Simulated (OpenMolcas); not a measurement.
# Ag⁵⁺ among point charges: CASSCF and CASPT2 levels and susceptibility, part 2 of 2

Aim: the splitting of the states of Ag⁵⁺ in the field of 6 point charges, its lowest levels with spin-orbit coupling and its magnetic susceptibility.

OpenMolcas 26.06; ANO-RCC-VDZP, DKH2, active space 6 electrons in 5 orbitals (4d), orbitals: per spin and parity. Surroundings: 6 point charges of -1.7 e arranged as a trigonal prism (D3h), 2.09 Å from the ion, with a polar angle of 53.5° against the regular 49.1°. Earlier steps stand in the parts before.

## (7) CASPT2: IPEA 0.25, imaginary shift 0.1 (closed shells correlated: 4s 4p)

a.inp

```
>>> COPY JOB001 $Project.JobIph
&CASPT2
Multistate=5 1 2 3 4 5
NoMult
Frozen=14
IPEA=0.25
Imaginary=0.1
MaxIter=60
WThr=0.0 0.3 0.05
PrWF=0.5
NoMix
>>> COPY JOB002 $Project.JobIph
&CASPT2
Multistate=45 1 2 3 4 5 6 7 8 9 10 11 12 13 14 15 16 17 18 19 20 21 22
23 24 25 26 27 28 29 30 31 32 33 34 35 36 37 38 39 40 41 42 43 44 45
NoMult
Frozen=14
IPEA=0.25
Imaginary=0.1
MaxIter=60
WThr=0.0 0.3 0.05
PrWF=0.5
NoMix
>>> COPY JOB003 $Project.JobIph
&CASPT2
Multistate=50 1 2 3 4 5 6 7 8 9 10 11 12 13 14 15 16 17 18 19 20 21 22
23 24 25 26 27 28 29 30 31 32 33 34 35 36 37 38 39 40 41 42 43 44 45 46
47 48 49 50
NoMult
Frozen=14
IPEA=0.25
Imaginary=0.1
MaxIter=60
WThr=0.0 0.3 0.05
PrWF=0.5
NoMix
```

Log:

```text
Orbital specifications:
      -----------------------

      Symmetry species                           1
                                                 a
      Frozen orbitals                           14
      Inactive orbitals                          4
      Active orbitals                            5
      Secondary orbitals                        20
      Deleted orbitals                           0
      Number of basis functions                 43
Type of calculation                        SS-CASPT2
      Fock operator                              state-specific
      IPEA shift                                 0.25
      Real shift                                 0.00
      Imaginary shift                            0.10
      The input orbitals will be transformed to quasi-canonical
Reference energy:       -5318.3801328942
      E2 (Non-variational):      -0.2110070551
      Shift correction:          -0.0000610190
      E2 (Variational):          -0.2110680740
      Total energy:           -5318.5912009682
      Residual norm:              0.0000000362
      Reference weight:           0.96634
      Contributions to the CASPT2 correlation energy
      Active & Virtual Only:         -0.0591020818
      One Inactive Excited:          -0.1047631681
      Two Inactive Excited:          -0.0471418052
Reference energy:       -5318.3796850056
      E2 (Non-variational):      -0.2113834935
      Shift correction:          -0.0000615547
      E2 (Variational):          -0.2114450482
      Total energy:           -5318.5911300538
      Residual norm:              0.0000000385
      Reference weight:           0.96619
      Contributions to the CASPT2 correlation energy
      Active & Virtual Only:         -0.0590962535
      One Inactive Excited:          -0.1050328191
      Two Inactive Excited:          -0.0472544210
::    CASPT2 Root  1     Total energy:  -5318.59120097
::    CASPT2 Root  2     Total energy:  -5318.59113005
::    CASPT2 Root  3     Total energy:  -5318.59065048
::    CASPT2 Root  4     Total energy:  -5318.58119113
::    CASPT2 Root  5     Total energy:  -5318.58119105
Orbital specifications:
      -----------------------

      Symmetry species                           1
                                                 a
      Frozen orbitals                           14
      Inactive orbitals                          4
      Active orbitals                            5
      Secondary orbitals                        20
      Deleted orbitals                           0
      Number of basis functions                 43
Type of calculation                        SS-CASPT2
      Fock operator                              state-specific
      IPEA shift                                 0.25
      Real shift                                 0.00
      Imaginary shift                            0.10
      The input orbitals will be transformed to quasi-canonical
Reference energy:       -5318.2792831009
      E2 (Non-variational):      -0.2138561457
      Shift correction:          -0.0000610947
      E2 (Variational):          -0.2139172404
      Total energy:           -5318.4932003413
      Residual norm:              0.0000006079
      Reference weight:           0.96600
      Contributions to the CASPT2 correlation energy
      Active & Virtual Only:         -0.0572622609
      One Inactive Excited:          -0.1134292291
      Two Inactive Excited:          -0.0431646557
Reference energy:       -5318.2792752913
      E2 (Non-variational):      -0.2138553855
      Shift correction:          -0.0000610971
      E2 (Variational):          -0.2139164826
      Total energy:           -5318.4931917739
      Residual norm:              0.0000006085
      Reference weight:           0.96600
      Contributions to the CASPT2 correlation energy
      Active & Virtual Only:         -0.0572644767
      One Inactive Excited:          -0.1134263681
      Two Inactive Excited:          -0.0431645407
::    CASPT2 Root  1     Total energy:  -5318.49320034
::    CASPT2 Root  2     Total energy:  -5318.49319177
::    CASPT2 Root  3     Total energy:  -5318.49100035
::    CASPT2 Root  4     Total energy:  -5318.49093686
::    CASPT2 Root  5     Total energy:  -5318.48894364
::    CASPT2 Root  6     Total energy:  -5318.48896226
::    CASPT2 Root  7     Total energy:  -5318.49114268
::    CASPT2 Root  8     Total energy:  -5318.49114274
::    CASPT2 Root  9     Total energy:  -5318.48825215
::    CASPT2 Root 10     Total energy:  -5318.48202420
::    CASPT2 Root 11     Total energy:  -5318.48202421
::    CASPT2 Root 12     Total energy:  -5318.48960375
::    CASPT2 Root 13     Total energy:  -5318.48483718
::    CASPT2 Root 14     Total energy:  -5318.48483828
::    CASPT2 Root 15     Total energy:  -5318.48208990
::    CASPT2 Root 16     Total energy:  -5318.48222639
::    CASPT2 Root 17     Total energy:  -5318.47615855
::    CASPT2 Root 18     Total energy:  -5318.47613779
::    CASPT2 Root 19     Total energy:  -5318.47731884
::    CASPT2 Root 20     Total energy:  -5318.47731798
::    CASPT2 Root 21     Total energy:  -5318.46898352
::    CASPT2 Root 22     Total energy:  -5318.46945624
::    CASPT2 Root 23     Total energy:  -5318.46943133
::    CASPT2 Root 24     Total energy:  -5318.46850014
::    CASPT2 Root 25     Total energy:  -5318.46579833
::    CASPT2 Root 26     Total energy:  -5318.46579825
::    CASPT2 Root 27     Total energy:  -5318.46271012
::    CASPT2 Root 28     Total energy:  -5318.46278668
::    CASPT2 Root 29     Total energy:  -5318.46031228
::    CASPT2 Root 30     Total energy:  -5318.46029400
Orbital specifications:
      -----------------------

      Symmetry species                           1
                                                 a
      Frozen orbitals                           14
      Inactive orbitals                          4
      Active orbitals                            5
      Secondary orbitals                        20
      Deleted orbitals                           0
      Number of basis functions                 43
Type of calculation                        SS-CASPT2
      Fock operator                              state-specific
      IPEA shift                                 0.25
      Real shift                                 0.00
      Imaginary shift                            0.10
      The input orbitals will be transformed to quasi-canonical
Reference energy:       -5318.2295256457
      E2 (Non-variational):      -0.2142820534
      Shift correction:          -0.0000615719
      E2 (Variational):          -0.2143436253
      Total energy:           -5318.4438692710
      Residual norm:              0.0000004253
      Reference weight:           0.96589
      Contributions to the CASPT2 correlation energy
      Active & Virtual Only:         -0.0561272838
      One Inactive Excited:          -0.1175592886
      Two Inactive Excited:          -0.0405954810
Reference energy:       -5318.2275144186
      E2 (Non-variational):      -0.2149645077
      Shift correction:          -0.0000622281
      E2 (Variational):          -0.2150267358
      Total energy:           -5318.4425411544
      Residual norm:              0.0000004533
      Reference weight:           0.96564
      Contributions to the CASPT2 correlation energy
      Active & Virtual Only:         -0.0560294590
      One Inactive Excited:          -0.1186739975
      Two Inactive Excited:          -0.0402610513
::    CASPT2 Root  1     Total energy:  -5318.44386927
::    CASPT2 Root  2     Total energy:  -5318.44254115
::    CASPT2 Root  3     Total energy:  -5318.44254245
::    CASPT2 Root  4     Total energy:  -5318.44077662
::    CASPT2 Root  5     Total energy:  -5318.44094364
::    CASPT2 Root  6     Total energy:  -5318.44242262
::    CASPT2 Root  7     Total energy:  -5318.44240765
::    CASPT2 Root  8     Total energy:  -5318.43813435
::    CASPT2 Root  9     Total energy:  -5318.43815154
::    CASPT2 Root 10     Total energy:  -5318.43801950
::    CASPT2 Root 11     Total energy:  -5318.43805292
::    CASPT2 Root 12     Total energy:  -5318.43142670
::    CASPT2 Root 13     Total energy:  -5318.43142708
::    CASPT2 Root 14     Total energy:  -5318.43494375
::    CASPT2 Root 15     Total energy:  -5318.43486438
::    CASPT2 Root 16     Total energy:  -5318.43129329
::    CASPT2 Root 17     Total energy:  -5318.43126677
::    CASPT2 Root 18     Total energy:  -5318.42842551
::    CASPT2 Root 19     Total energy:  -5318.42842636
::    CASPT2 Root 20     Total energy:  -5318.42822019
::    CASPT2 Root 21     Total energy:  -5318.41867430
::    CASPT2 Root 22     Total energy:  -5318.41874594
::    CASPT2 Root 23     Total energy:  -5318.41542763
::    CASPT2 Root 24     Total energy:  -5318.41376352
::    CASPT2 Root 25     Total energy:  -5318.41008008
::    CASPT2 Root 26     Total energy:  -5318.41013494
::    CASPT2 Root 27     Total energy:  -5318.40522733
::    CASPT2 Root 28     Total energy:  -5318.40522734
::    CASPT2 Root 29     Total energy:  -5318.38054228
::    CASPT2 Root 30     Total energy:  -5318.37824693
```

Time for this run: 8.6 s (1 thread of Arm Neoverse V1, shared host).

SS-CASPT2: lowest energy less the reference's lowest, -0.2111 hartree; reference weights 0.958 to 0.966.

Spin-free states, with their symmetry labels:

| state | degeneracy | E (cm-1) | free-ion L (%) |
| --- | --- | --- | --- |
| 5A1 | 1 | 0 | D (100) |
| 5E | 2 | 68 | D (100) |
| 5E | 2 | 2197 | D (100) |
| 3A2 | 1 | 21509 | H (91) |
| 3A1 | 1 | 21511 | H (91) |
| 3E | 2 | 21960 | H (73) |
| 3E | 2 | 21998 | H (100) |
| 3A2 | 1 | 22298 | P (71) |
| 3E | 2 | 22441 | H (98) |
| 3A2 | 1 | 22595 | H (87) |
| 3E | 2 | 23344 | P (52) |
| 3E | 2 | 23932 | F (97) |
| 3E | 2 | 23962 | H (100) |
| 3E | 2 | 24994 | F (75) |
| 3A2 | 1 | 25249 | F (90) |
| 3A1 | 1 | 25253 | F (90) |
| 3E | 2 | 26723 | G (100) |
| 3A1 | 1 | 26824 | G (100) |
| 3A2 | 1 | 26930 | F (63) |
| 3E | 2 | 27523 | G (86) |
| 3E | 2 | 28192 | G (94) |
| 3A1 | 1 | 28727 | G (98) |
| 3A2 | 1 | 28731 | G (98) |
| 1A1 | 1 | 32336 | I (95) |

With spin-orbit coupling:

| E (cm-1) | Degeneracy | Label | 2S+1 | g |
| --- | --- | --- | --- | --- |
| 0 | 2 | E | 5 | 0.00 0.00 11.94 |
| 660 | 2 |  | 5 | 0.00 0.00 8.37 |
| 690 | 1 | A1 | 5 |  |
| 760 | 2 | E | 5 | 0.00 0.00 3.29 |
| 860 | 2 | E | 5 | 0.00 0.00 6.01 |
| 2770 | 2 | E | 5 | 0.00 0.00 5.97 |
| 3300 | 2 | E | 5 | 0.00 0.00 1.06 |
| 4010 | 1 | A2 | 5 |  |
| 4180 | 2 |  | 5 | 0.00 0.00 9.54 |
| 4330 | 1 | A1 | 5 |  |
| 5300 | 2 | E | 5 | 0.00 0.00 5.95 |
| 5680 | 2 | E | 5 | 0.00 0.00 3.38 |
| 6060 | 1 | A2 | 5 |  |
| 6490 | 2 | E | 5 | 0.00 0.00 4.22 |
| 6750 | 1 | A1 | 5 |  |
| 21580 | 2 | E | 3 | 0.00 0.00 5.40 |
| 21730 | 1 | A1 | 3 |  |
| 21730 | 1 | A2 | 3 |  |
| 22160 | 1 | A1 | 3 |  |
| 22470 | 2 | E | 3 | 0.00 0.00 3.00 |
| 22590 | 2 | E | 3 | 0.00 0.00 9.23 |
| 22900 | 2 | E | 3 | 0.00 0.00 2.98 |
| 23100 | 1 | A1 | 3 |  |
| 23460 | 2 | E | 3 | 0.00 0.00 4.58 |

Powder χT (cm³ K/mol): 4.46 at 2 K, 4.47 at 5 K, 4.48 at 10 K, 4.51 at 20 K, 4.59 at 50 K, 4.72 at 100 K, 4.85 at 150 K, 4.97 at 200 K, 5.07 at 250 K, 5.15 at 300 K.

## (8) The methods side by side

A. CASSCF
B. SS-CASPT2, IPEA 0.25, imaginary shift 0.1 (closed shells correlated: 4s 4p)

```
method  ground state  first state of that spin (cm-1)  first gap with spin-orbit (cm-1)  χT at 300 K
     A           5A1                          5E 98.3                             639.8         5.18
     B           5A1                         5E 68.19                             658.5         5.15
```

## (9) What came out

What follows sums up all 2 parts.

| quantity | value |
| --- | --- |
| method | SS-CASPT2, IPEA 0.25, imaginary shift 0.1 (closed shells correlated: 4s 4p) |
| spin-free ground state | 5A1, 1-fold in its orbital part |
| first state of the same spin within the active space | 5E at 68.2 cm⁻¹ |
| lowest level | 2-fold E, g = 0.00, 0.00, 11.94 |
| next level | 658.5 cm⁻¹ |
| χT at 300 K | 5.15 cm³ K/mol |
| effective moment at 300 K | 6.42 μB |

Cost by method:

```
                                              method  time of its own steps  time with the reference
                                           A. CASSCF                   23 s                     23 s
B. SS-CASPT2, IPEA 0.25, imaginary shift 0.1, +4s 4p                  8.6 s                     32 s
```

Times are of one thread on a shared host.

In words: The spin-free ground state (5A1) comes to 100 % from free-ion D terms and keeps the highest spin of the shell. χT at 300 K is 5.15, against 3.01 cm³ K/mol for the spin alone, so orbital moment adds to it. An active space of the d shell alone favours high spin; real ions in strong fields can be low spin. CASPT2 does not keep the components of a term degenerate, and the means are used. The field of point charges can differ much from that of real complexes. With metal d orbitals alone active, the gaps between spin states are rough; where two lie within a few thousand cm-1, their order is open. This is an electrostatic model: the charges have no orbitals.
